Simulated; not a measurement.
# O on a Si(100) slab cut from the P6_3/mmc phase: a line through an energy map, part 2 of 4

How does the energy of O on a Si(100) slab cut from the P6_3/mmc phase (8 atoms of substrate and one adsorbate in a 1 × 1 cell) vary with position of O9 along the second surface vector, from above Si7, at position of O9 along the first surface vector, from above Si7 = 0.333?

DFT PBE+D3(BJ), scalar-relativistic, plane waves, PAW. The steps go on from the part before.

**4. The run at (2/6, 1/6) of the map's two axes**

input.yaml

```yaml
crystal:
  lattice:
    - [3.8155170162, 0.0, 0.0]
    - [0.0, 6.3129357571, 0.0]
    - [0.0, 0.0, 21.2318711493]
  atoms:
    - { symbol: Si, position: [0.0, 0.9369021391, 0.188396019] }
    - { symbol: Si, position: [0.0, 0.5630978609, 0.188396019] }
    - { symbol: Si, position: [0.5, 0.4369021391, 0.240272977] }
    - { symbol: Si, position: [0.5, 0.0630978609, 0.240272977] }
    - { symbol: Si, position: [0.5, 0.9332664458, 0.3446595289] }
    - { symbol: Si, position: [0.5, 0.5667335542, 0.3446595289] }
    - { symbol: Si, position: [0.0, 0.4266292824, 0.3877129383] }
    - { symbol: Si, position: [0.0, 0.0733707176, 0.3877129383] }
    - { symbol: O, position: [0.3333333333, 0.593295949, 0.5290099526], spin: 2.0 }
basis:
  ecutwfc: 420
kpoints:
  mp_grid: { grid: [7, 4, 1] }
hamiltonian:
  xc: pbe
  pseudopotentials: { kind: paw, paw: { folder: soft_1 } }
  dispersion: d3bj
scf:
  occupations: { method: gaussian, width: 0.05 }
output:
  forces: true
  eigenvalues: true
  populations: true
magnetization:
  spin_polarized: true
efield:
  axis: 3
  dipole_correction: true
  ramp_width: 0.04
```

Launch:

```console
$ dft run input.yaml --threads 1 --pin off --max-ram 3072MiB --backend cpu --events-out ev --progress --plain --runs-dir out
```

Log:

```text
[... 83 lines left out ...]
SCF 1 converged in 52 iterations: F = -5646.879009 eV  dr2 = 3.73e-8
at 1 of the mixer's solves, the last at iteration 30, it left a direction of its history that read negative out of its fit and stepped the other way along it
SCF converged after 52 iterations
Magnetization: 1.5781 μB (19.7890 up, 18.2110 down)
Absolute magnetization: 2.0002 μB (∫|ρ↑−ρ↓|, with the PAW one-centre terms)
Spin contamination: 0.2226 ħ² per cell (⟨S²⟩ above its minimum at these occupations)
Per-site moments (μB) at R_I (Å): [(-0.005667647273842274, 0.9662894392582477), (-0.02945818276089104, 0.9662894392582477), (-0.006200318091341512, 0.9662894392582477), (-0.0016950264447992, 0.9662894392582477), (-0.0020415233220547227, 0.9458234923736633), (-0.005047488651461716, 0.9458234923736633), (-0.011369625447616613, 0.9199156829064458), (0.00036951095801044444, 0.9199156829064458), (1.7364463204925926, 1.4124500331702663)]
Free energy (F): -5646.879009 eV
Harris-Foulkes:  -5646.879009 eV  (|F-HF|=3.45e-8)
Internal energy: -5646.875187 eV  (E = F + TS)
E sigma→0 (E₀):  -5646.877098 eV
Entropy (-TS):   -0.003822 eV (-0.425 meV/atom)
Fermi energy:    -1.918189 eV
Dipole field:    D = -0.105897 V/Å  (p = -0.299291 e·Å, saw-weighted, corrected)
Work function:   Φ+ = 6.9497 eV   Φ− = 4.7013 eV
Levels:          The Fermi level and band energies are counted from a zero that moves with the ramp; work functions are not
--- Per-component energies (eV) ---
  E_band       = -268.109785
  E_kinetic    = 477.684845
  E_local      = -7785.923163  (includes V_loc(G=0)·N_el)
  E_nonlocal   = 236.524398
  E_hartree    = 3660.805089
  E_xc         = -515.364098
  E_vxc        = -462.229618  (∫ρ·V_xc dr)
  E_paw        = -4252.801221  (= ΣΔE_a)
  E_vpaw       = -53.187066  (= ΣTr[D̂ρ^β])
  E_aug_tail   = 0.001016  (compensation charges beyond the density's cutoff)
  E_efield     = 0.015847  (sawtooth field / dipole correction)
  E_vefield    = -2.595145  (∫n·V_field dr)
  E_ewald      = 2534.329404
  E_disp       = -2.147304  (pairwise vdW)
  E_smearing   = -0.003822  (= −TS)
  E_closure    = 0.000000  (closes the sum)
  Σ components = -5646.879009   (vs F -5646.879009, Δ=0.00e0)
--- Forces (eV/Å), atoms counted from 1 ---
  atom   1  Si    -0.00160488    -0.77689828     0.61780244
  atom   2  Si     0.00933025     0.76748200     0.58808421
  atom   3  Si     0.00868577    -0.00262548    -0.58633097
  atom   4  Si    -0.00031213     0.01398596    -0.62965936
  atom   5  Si     0.00110572     0.02389684     0.08656582
  atom   6  Si    -0.02176227     0.00426850     0.07322930
  atom   7  Si     0.10025772     0.17966456     0.29646352
  atom   8  Si     0.00016571    -0.10981916     0.01681767
  atom   9  O     -0.09586858    -0.09995805    -0.46298440
  max |Σ_I F_I| component: 1.18e-5 eV/Å
--- Band table (eV; the first three rows and the last of 30) ---
  k-point 0 ↑: bands = ["-19.5831", "-13.5835", "-12.2669", "-11.2135", "-9.8168", "-9.1749", "-8.7538", "-6.1852", "-5.7138", "-5.4224", "-4.8246", "-4.5809", "-4.3480", "-3.6725", "-3.5915", "-3.0442", "-2.9523", "-2.7680", "-2.0284", "-1.7283", "-1.5449", "-0.6579", "-0.2013", "0.3354", "1.1541", "1.1629", "1.2110", "1.3550", "1.5330"]
  k-point 1 ↑: bands = ["-19.5831", "-13.3812", "-12.0734", "-11.8821", "-10.6098", "-8.3525", "-7.8450", "-6.3760", "-5.6164", "-5.4257", "-4.8206", "-4.4164", "-4.0387", "-3.9097", "-3.5798", "-3.4348", "-3.3081", "-2.8997", "-2.3735", "-2.0062", "-1.4664", "-0.5043", "-0.2631", "-0.1303", "0.4813", "1.0376", "1.2868", "1.6571", "2.0782"]
  k-point 2 ↑: bands = ["-19.5830", "-12.8316", "-12.7418", "-11.5521", "-11.4402", "-7.4908", "-7.3634", "-5.9571", "-5.9325", "-5.4343", "-4.8219", "-4.2640", "-4.2124", "-3.9911", "-3.9035", "-3.6444", "-3.0067", "-2.9710", "-2.9552", "-2.7755", "-1.1251", "-0.7170", "-0.0015", "0.1432", "0.3213", "0.6225", "1.2448", "1.3631", "2.5574"]
  k-point 14 ↓: bands = ["-16.5119", "-11.9418", "-10.7717", "-10.5870", "-10.3315", "-9.0116", "-8.6009", "-8.3852", "-7.3640", "-5.7321", "-5.5095", "-4.9137", "-4.5479", "-4.0695", "-3.9836", "-2.9031", "-2.6255", "-2.3701", "-2.1519", "-1.7419", "-1.3746", "-0.9413", "0.1484", "0.7652", "0.9424", "1.5143", "1.6104", "2.0365", "2.0872"]
--- Löwdin populations: 9 sites ---
  site symbol       q [e]    m [muB]
     0     Si      3.9765    -0.0132
     1     Si      3.9817    -0.0912
     2     Si      3.9298    -0.0101
     3     Si      3.9267    -0.0050
     4     Si      3.9161    -0.0059
     5     Si      3.9106    -0.0081
     6     Si      3.8485    -0.0610
     7     Si      3.8991     0.0009
     8      O      6.1787     1.7763
  spilling = 0.011378 (of n_electrons = 38.000000)
```

Run time: 88 s. Hardware: 1 thread of Intel Xeon 6975P-C (Granite Rapids), shared host; peak memory 0.8 GiB.

This gives work function 6.95 eV (top face), 4.70 eV (bottom face); dipole along +c -0.299 e·Å per cell.

**5. The run at (2/6, 2/6) of the map's two axes**

Changes to input.yaml since step 4:

```diff
@@ -14,3 +14,3 @@
     - { symbol: Si, position: [0.0, 0.0733707176, 0.3877129383] }
-    - { symbol: O, position: [0.3333333333, 0.593295949, 0.5290099526], spin: 2.0 }
+    - { symbol: O, position: [0.3333333333, 0.7599626157, 0.5290099526], spin: 2.0 }
 basis:
```

Launch:

```console
$ dft run input.yaml --threads 1 --pin off --max-ram 3072MiB --backend cpu --events-out ev --progress --plain --runs-dir out
```

Log:

```text
Warning: RAYON_NUM_THREADS=1 ignored (pool sized by the plan → 1); use --threads N
[... 9 set-up lines as earlier in the session ...]
Crystal: 9 atoms, lattice volume = 511.414 Å³
Basis set: ecut = 420 eV, 10035 PW (Γ), exchange–correlation on 54×90×288 points (8 copies of the dense FFT grid, shifted against one another)
Bands: 29, of which v1, the nominal top of the filled ones, is band 19 counted from 1 (18 counted from 0)
[... 1 set-up line as earlier in the session ...]
k-points: 15 of 28 (time reversal used)
[... 5 set-up lines as earlier in the session ...]
Starting moments: Σ|m| = 2 μB on 1 of 9 sites
[... 2 set-up lines as earlier in the session ...]
SCF iter   1: F=—  HF=-5649.032207 eV  |F-HF|=—  |Δ(HF+E_count)|=         —  Δρ=5.30e-2 (↑1.38e-2 ↓5.30e-2)  dr2=5.35e1  dr2_m=2.88e0  M=0.051 μB ∫|m|=0.357 μB  β_m=0.30  ethr=3.10e-3  p=-0.000 e·Å  D=-2.48e-8 V/Å  ΔV_dip=0.00 eV  dr2_dipole=2.03e1  V_vac-E_F(+/−)=6.93/6.93 eV  ⟨swp⟩=12.1  Hψ=6783  notcnv=0  defer=12
efield: sawtooth ramp at fractional position 0.8387 (placed from the atoms, in the widest stretch of the axis that holds none; the zero of the levels goes with the place), width 0.0400; the density the first Hamiltonian is built on has a dipole p = -0.000 e·Å; the dipole correction subtracts the counter field D = -2.48e-8 V/Å, which shifts the + side's vacuum level by +0.00 eV against the − side's; the planar-averaged density in the ramp window peaks in size at 6.0e-8 e/Å³
preconditioner: auto → LDOS  [metal: Δε(μ)=0.033 eV  Ē_g=7.270 eV  σ=0.050 eV  W_gap=0.35  n_scr=38 (ndim 8)  ℏωp=9.9 eV  f_vac=0.534  D(μ)=4.53/eV (n_scr^D=18)]
spin=Collinear: LDOS preconditioning applied to the charge; magnetization (m = ρ↑ − ρ↓) channel mixes plain (no charge-response kernel on spin).
SCF iter   2: F=—  HF=-5648.018340 eV  |F-HF|=—  |Δ(HF+E_count)|=    1.01e0  Δρ=3.87e-2 (↑1.03e-2 ↓3.87e-2)  dr2=2.56e1  dr2_m=1.98e0  M=2.873 μB ∫|m|=2.975 μB  β_m=1.00  ethr=3.10e-3  p=-0.291 e·Å  D=-1.03e-1 V/Å  ΔV_dip=2.19 eV  dr2_dipole=6.74e0  V_vac-E_F(+/−)=7.65/5.46 eV  ⟨swp⟩=2.7  Hψ=1940  notcnv=0  defer=82  κ⁻¹=1.0e0(r=1)
SCF iter   3: F=—  HF=-5647.010751 eV  |F-HF|=—  |Δ(HF+E_count)|=    1.01e0  Δρ=1.78e-2 (↑1.50e-2 ↓1.78e-2)  dr2=2.03e1  dr2_m=1.49e-2  M=2.812 μB ∫|m|=3.018 μB  β_m=1.00  ethr=3.10e-3  p=-0.203 e·Å  D=-7.19e-2 V/Å  ΔV_dip=1.53 eV  dr2_dipole=5.80e0  V_vac-E_F(+/−)=6.85/5.32 eV  ⟨swp⟩=2.1  Hψ=1812  notcnv=0  defer=95  κ⁻¹=8.1e-4(r=2)
SCF iter   4: F=—  HF=-5650.866678 eV  |F-HF|=—  |Δ(HF+E_count)|=    3.86e0  Δρ=6.72e-2 (↑1.02e-2 ↓6.72e-2)  dr2=6.14e1  dr2_m=6.64e0  M=-0.027 μB ∫|m|=0.430 μB  β_m=0.30  ethr=3.10e-3  p=0.123 e·Å  D=4.34e-2 V/Å  ΔV_dip=-0.92 eV  dr2_dipole=2.17e1  V_vac-E_F(+/−)=4.92/5.84 eV  ⟨swp⟩=3.7  Hψ=1879  notcnv=0  defer=101  κ⁻¹=1.2e-4(r=3)
SCF iter   5: F=—  HF=-5647.997493 eV  |F-HF|=—  |Δ(HF+E_count)|=    2.87e0  Δρ=4.83e-2 (↑4.19e-3 ↓4.83e-2)  dr2=4.76e1  dr2_m=2.77e0  M=0.014 μB ∫|m|=0.386 μB  β_m=0.30  ethr=3.10e-3  p=-0.117 e·Å  D=-4.14e-2 V/Å  ΔV_dip=0.88 eV  dr2_dipole=1.71e1  V_vac-E_F(+/−)=6.51/5.64 eV  ⟨swp⟩=2.7  Hψ=1707  notcnv=0  defer=102  κ⁻¹=5.8e-5(r=4)
SCF iter   6: F=—  HF=-5647.621044 eV  |F-HF|=—  |Δ(HF+E_count)|=   3.76e-1  Δρ=3.93e-2 (↑7.91e-3 ↓3.93e-2)  dr2=4.41e1  dr2_m=1.22e0  M=0.040 μB ∫|m|=0.311 μB  β_m=0.30  ethr=3.10e-3  p=-0.185 e·Å  D=-6.54e-2 V/Å  ΔV_dip=1.39 eV  dr2_dipole=1.57e1  V_vac-E_F(+/−)=7.01/5.62 eV  ⟨swp⟩=1.0  Hψ=1099  notcnv=0  defer=102  κ⁻¹=3.5e-6(r=5)
SCF iter   7: F=—  HF=-5647.777688 eV  |F-HF|=—  |Δ(HF+E_count)|=   1.57e-1  Δρ=3.47e-2 (↑1.27e-2 ↓3.47e-2)  dr2=4.50e1  dr2_m=5.89e-1  M=0.008 μB ∫|m|=0.243 μB  β_m=0.30  ethr=3.10e-3  p=-0.194 e·Å  D=-6.87e-2 V/Å  ΔV_dip=1.46 eV  dr2_dipole=1.60e1  V_vac-E_F(+/−)=7.09/5.63 eV  ⟨swp⟩=1.0  Hψ=949  notcnv=0  defer=102  κ⁻¹=6.6e-7(r=6)
SCF iter   8: F=—  HF=-5648.283891 eV  |F-HF|=—  |Δ(HF+E_count)|=   5.06e-1  Δρ=3.23e-2 (↑1.68e-2 ↓3.23e-2)  dr2=4.72e1  dr2_m=2.92e-1  M=-0.013 μB ∫|m|=0.180 μB  β_m=0.30  ethr=3.10e-3  p=-0.183 e·Å  D=-6.47e-2 V/Å  ΔV_dip=1.37 eV  dr2_dipole=1.67e1  V_vac-E_F(+/−)=7.01/5.64 eV  ⟨swp⟩=1.0  Hψ=918  notcnv=0  defer=102  κ⁻¹=2.8e-7(r=7)
SCF iter   9: F=—  HF=-5650.360642 eV  |F-HF|=—  |Δ(HF+E_count)|=    2.08e0  Δρ=3.26e-2 (↑2.16e-2 ↓3.26e-2)  dr2=5.37e1  dr2_m=1.46e-1  M=-0.026 μB ∫|m|=0.131 μB  β_m=0.30  ethr=3.10e-3  p=-0.117 e·Å  D=-4.16e-2 V/Å  ΔV_dip=0.88 eV  dr2_dipole=1.84e1  V_vac-E_F(+/−)=6.47/5.59 eV  ⟨swp⟩=1.5  Hψ=835  notcnv=0  defer=102  κ⁻¹=2.2e-8(r=8)
SCF iter  10: F=—  HF=-5650.557557 eV  |F-HF|=—  |Δ(HF+E_count)|=   1.97e-1  Δρ=3.09e-2 (↑2.35e-2 ↓3.09e-2)  dr2=5.42e1  dr2_m=6.71e-2  M=-0.029 μB ∫|m|=0.106 μB  β_m=0.30  ethr=3.10e-3  p=-0.108 e·Å  D=-3.83e-2 V/Å  ΔV_dip=0.81 eV  dr2_dipole=1.86e1  V_vac-E_F(+/−)=6.41/5.59 eV  ⟨swp⟩=1.0  Hψ=1090  notcnv=0  defer=102  κ⁻¹=2.9e-8(r=8)
[... 7 lines left out ...]
spin-set hold released at iteration 16 (site moments' squared step at or under half its running peak, from the soft ceiling on): the magnetisation degrees of freedom join the quasi-Newton model from the next iteration; the mixer history was flushed
[... 1 line left out ...]
density mixer auto → msr1: a metal under ldos (density of states about μ 1.03 of a free-electron gas's, 38 screened modes)
[... 33 lines left out ...]
SCF iter  51: F=—  HF=-5646.817314 eV  |F-HF|=—  |Δ(HF+E_count)|=   9.16e-6  Δρ=1.18e-5 (↑2.70e-6 ↓1.18e-5)  dr2=2.03e-7  dr2_m=2.08e-7  M=1.670 μB ∫|m|=1.966 μB  β_m=0.84  ethr=6.30e-10  p=-0.289 e·Å  D=-1.02e-1 V/Å  ΔV_dip=2.17 eV  dr2_dipole=2.32e-9  V_vac-E_F(+/−)=6.88/4.71 eV  ⟨swp⟩=4.8  Hψ=2544  notcnv=0  defer=92
SCF iter  52: F=—  HF=-5646.817316 eV  |F-HF|=—  |Δ(HF+E_count)|=   1.65e-6  Δρ=1.07e-5 (↑2.59e-6 ↓1.07e-5)  dr2=2.58e-7  dr2_m=1.76e-7  M=1.670 μB ∫|m|=1.966 μB  β_m=0.15  ethr=5.35e-10  p=-0.289 e·Å  D=-1.02e-1 V/Å  ΔV_dip=2.17 eV  dr2_dipole=3.90e-8  V_vac-E_F(+/−)=6.88/4.71 eV  ⟨swp⟩=3.6  Hψ=1998  notcnv=0  defer=92
SCF iter  53: F=—  HF=-5646.817318 eV  |F-HF|=—  |Δ(HF+E_count)|=   1.62e-6  Δρ=7.01e-6 (↑2.32e-6 ↓7.01e-6)  dr2=1.17e-7  dr2_m=7.30e-8  M=1.671 μB ∫|m|=1.965 μB  β_m=0.83  ethr=5.35e-10  p=-0.289 e·Å  D=-1.02e-1 V/Å  ΔV_dip=2.17 eV  dr2_dipole=3.67e-9  V_vac-E_F(+/−)=6.88/4.71 eV  ⟨swp⟩=3.6  Hψ=2007  notcnv=0  defer=92
SCF iter  54: F=—  HF=-5646.817319 eV  |F-HF|=—  |Δ(HF+E_count)|=   1.70e-6  Δρ=7.48e-6 (↑1.78e-6 ↓7.48e-6)  dr2=1.47e-7  dr2_m=8.13e-8  M=1.671 μB ∫|m|=1.965 μB  β_m=0.84  ethr=2.63e-10  p=-0.289 e·Å  D=-1.02e-1 V/Å  ΔV_dip=2.17 eV  dr2_dipole=7.06e-9  V_vac-E_F(+/−)=6.88/4.71 eV  ⟨swp⟩=19.3  Hψ=7360  notcnv=0
SCF iter  55: F=—  HF=-5646.817320 eV  |F-HF|=—  |Δ(HF+E_count)|=   8.47e-7  Δρ=1.06e-5 (↑2.15e-6 ↓1.06e-5)  dr2=2.47e-7  dr2_m=1.49e-7  M=1.671 μB ∫|m|=1.966 μB  β_m=0.96  ethr=3.08e-10  p=-0.289 e·Å  D=-1.02e-1 V/Å  ΔV_dip=2.17 eV  dr2_dipole=1.20e-8  V_vac-E_F(+/−)=6.88/4.71 eV  ⟨swp⟩=4.7  Hψ=2542  notcnv=0
SCF iter  56: F=—  HF=-5646.817320 eV  |F-HF|=—  |Δ(HF+E_count)|=   1.65e-7  Δρ=2.00e-5 (↑3.01e-6 ↓2.00e-5)  dr2=1.57e-6  dr2_m=4.66e-7  M=1.671 μB ∫|m|=1.965 μB  β_m=0.74  ethr=3.08e-10  p=-0.289 e·Å  D=-1.02e-1 V/Å  ΔV_dip=2.17 eV  dr2_dipole=2.79e-7  V_vac-E_F(+/−)=6.88/4.71 eV  ⟨swp⟩=3.1  Hψ=1921  notcnv=0  recentre
SCF iter  57: F=—  HF=-5646.817321 eV  |F-HF|=—  |Δ(HF+E_count)|=   2.82e-7  Δρ=4.59e-6 (↑1.56e-6 ↓4.59e-6)  dr2=5.73e-8  dr2_m=3.48e-8  M=1.671 μB ∫|m|=1.965 μB  β_m=0.87  ethr=2.63e-10  p=-0.289 e·Å  D=-1.02e-1 V/Å  ΔV_dip=2.17 eV  dr2_dipole=1.09e-8  V_vac-E_F(+/−)=6.88/4.71 eV  ⟨swp⟩=6.7  Hψ=4917  notcnv=0
SCF iter  58: F=—  HF=-5646.817321 eV  |F-HF|=—  |Δ(HF+E_count)|=   4.07e-8  Δρ=3.21e-6 (↑1.26e-6 ↓3.21e-6)  dr2=5.41e-8  dr2_m=1.74e-8  M=1.671 μB ∫|m|=1.966 μB  β_m=0.93  ethr=1.51e-10  p=-0.289 e·Å  D=-1.02e-1 V/Å  ΔV_dip=2.17 eV  dr2_dipole=1.38e-8  V_vac-E_F(+/−)=6.88/4.71 eV  ⟨swp⟩=6.7  Hψ=3920  notcnv=0
SCF iter  59: F=—  HF=-5646.817321 eV  |F-HF|=—  |Δ(HF+E_count)|=   1.42e-7  Δρ=3.06e-6 (↑1.01e-6 ↓3.06e-6)  dr2=3.58e-8  dr2_m=1.37e-8  M=1.671 μB ∫|m|=1.966 μB  β_m=0.89  ethr=1.42e-10  p=-0.289 e·Å  D=-1.02e-1 V/Å  ΔV_dip=2.17 eV  dr2_dipole=1.59e-9  V_vac-E_F(+/−)=6.88/4.71 eV  ⟨swp⟩=5.5  Hψ=3355  notcnv=0
SCF iter  60: F=-5646.817321 eV  HF=-5646.817321 eV  |F-HF|=2.48e-8  |Δ(HF+E_count)|=   5.99e-8  Δρ=2.40e-6 (↑8.20e-7 ↓2.40e-6)  dr2=3.65e-8  dr2_m=9.13e-9  M=1.671 μB ∫|m|=1.966 μB  ethr=9.41e-11  p=-0.289 e·Å  D=-1.02e-1 V/Å  ΔV_dip=2.17 eV  dr2_dipole=9.77e-9  V_vac-E_F(+/−)=6.88/4.71 eV  ⟨swp⟩=6.0  Hψ=3451  notcnv=0
SCF 1 converged in 60 iterations: F = -5646.817321 eV  dr2 = 3.65e-8
SCF converged after 60 iterations
Magnetization: 1.6708 μB (19.8354 up, 18.1646 down)
Absolute magnetization: 1.9664 μB (∫|ρ↑−ρ↓|, with the PAW one-centre terms)
Spin contamination: 0.1684 ħ² per cell (⟨S²⟩ above its minimum at these occupations)
Per-site moments (μB) at R_I (Å): [(-0.011526697157284584, 0.9662894392582477), (-0.013466152051853418, 0.9662894392582477), (-0.0024277116197125572, 0.9662894392582477), (-0.003029082769945413, 0.9662894392582477), (-0.0025090467283995937, 0.9458234923736633), (-0.002878323588067031, 0.9458234923736633), (8.240616089477291e-5, 0.9199156829064458), (-0.003841338966486787, 0.9199156829064458), (1.7781696335331976, 1.5724928770371742)]
Free energy (F): -5646.817321 eV
Harris-Foulkes:  -5646.817321 eV  (|F-HF|=2.48e-8)
Internal energy: -5646.812305 eV  (E = F + TS)
E sigma→0 (E₀):  -5646.814813 eV
Entropy (-TS):   -0.005016 eV (-0.557 meV/atom)
Fermi energy:    -1.894340 eV
Dipole field:    D = -0.102430 V/Å  (p = -0.289493 e·Å, saw-weighted, corrected)
Work function:   Φ+ = 6.8799 eV   Φ− = 4.7051 eV
Levels:          The Fermi level and band energies are counted from a zero that moves with the ramp; work functions are not
--- Per-component energies (eV) ---
  E_band       = -267.472592
  E_kinetic    = 477.699337
  E_local      = -7781.144184  (includes V_loc(G=0)·N_el)
  E_nonlocal   = 236.611745
  E_hartree    = 3658.656508
  E_xc         = -515.342024
  E_vxc        = -462.192188  (∫ρ·V_xc dr)
  E_paw        = -4252.857594  (= ΣΔE_a)
  E_vpaw       = -53.255048  (= ΣTr[D̂ρ^β])
  E_aug_tail   = 0.001015  (compensation charges beyond the density's cutoff)
  E_efield     = 0.014826  (sawtooth field / dipole correction)
  E_vefield    = -2.511189  (∫n·V_field dr)
  E_ewald      = 2531.694688
  E_disp       = -2.146621  (pairwise vdW)
  E_smearing   = -0.005016  (= −TS)
  E_closure    = 0.000000  (closes the sum)
  Σ components = -5646.817321   (vs F -5646.817321, Δ=0.00e0)
--- Forces (eV/Å), atoms counted from 1 ---
  atom   1  Si     0.00192805    -0.80714704     0.60888122
  atom   2  Si     0.00171414     0.80835701     0.60987117
  atom   3  Si     0.00254923    -0.00531308    -0.61913808
  atom   4  Si     0.00338331     0.00362597    -0.61870604
  atom   5  Si    -0.00867605    -0.00236727     0.10200219
  atom   6  Si    -0.00751724     0.00241601     0.10400057
  atom   7  Si     0.02025731     0.10529905     0.06137331
  atom   8  Si     0.02605870    -0.11473629     0.08344361
  atom   9  O     -0.03969400     0.00986946    -0.33174836
  max |Σ_I F_I| component: 2.04e-5 eV/Å
--- Band table (eV; the first three rows and the last of 30) ---
  k-point 0 ↑: bands = ["-19.6680", "-13.5537", "-12.2393", "-11.1859", "-9.7905", "-9.1473", "-8.7251", "-6.1515", "-5.7074", "-5.4365", "-4.9996", "-4.5532", "-4.3362", "-3.6802", "-3.5671", "-3.0041", "-2.9251", "-2.7580", "-2.0026", "-1.7366", "-1.5436", "-0.6316", "-0.1785", "0.3237", "1.1778", "1.1930", "1.2316", "1.3995", "1.5598"]
  k-point 1 ↑: bands = ["-19.6680", "-13.3515", "-12.0461", "-11.8531", "-10.5830", "-8.3278", "-7.8152", "-6.3533", "-5.5900", "-5.4546", "-4.9974", "-4.3877", "-4.0166", "-3.8869", "-3.5720", "-3.4094", "-3.2799", "-2.8967", "-2.3476", "-2.0059", "-1.4662", "-0.4758", "-0.2542", "-0.1054", "0.4942", "1.0691", "1.3062", "1.6782", "2.1127"]
  k-point 2 ↑: bands = ["-19.6680", "-12.8039", "-12.7106", "-11.5262", "-11.4115", "-7.4686", "-7.3377", "-5.9240", "-5.9054", "-5.4777", "-4.9987", "-4.2211", "-4.1905", "-3.9621", "-3.8729", "-3.6182", "-2.9817", "-2.9771", "-2.9301", "-2.7960", "-1.1154", "-0.7164", "0.0298", "0.1596", "0.3445", "0.6524", "1.2689", "1.3924", "2.5766"]
  k-point 14 ↓: bands = ["-16.5371", "-11.9071", "-10.7342", "-10.5526", "-10.2980", "-8.9793", "-8.5662", "-8.3514", "-7.3314", "-5.6988", "-5.4769", "-4.8797", "-4.5153", "-4.0333", "-3.9500", "-2.8261", "-2.5710", "-2.4255", "-2.0914", "-1.7190", "-1.4743", "-0.9424", "0.1792", "0.7879", "0.9759", "1.5560", "1.6399", "2.0691", "2.1064"]
--- Löwdin populations: 9 sites ---
  site symbol       q [e]    m [muB]
     0     Si      3.9789    -0.0332
     1     Si      3.9786    -0.0405
     2     Si      3.9280    -0.0040
     3     Si      3.9284    -0.0056
     4     Si      3.9108    -0.0039
     5     Si      3.9113    -0.0056
     6     Si      3.8827    -0.0094
     7     Si      3.8816    -0.0263
     8      O      6.1694     1.8029
  spilling = 0.011326 (of n_electrons = 38.000000)
```

Wall time 99 s (1 thread of Intel Xeon 6975P-C (Granite Rapids), shared host); peak memory 0.8 GiB.

From the log: work function 6.88 eV (top face), 4.71 eV (bottom face); dipole along +c -0.289 e·Å per cell.

(Continued in part 3 of 4.)
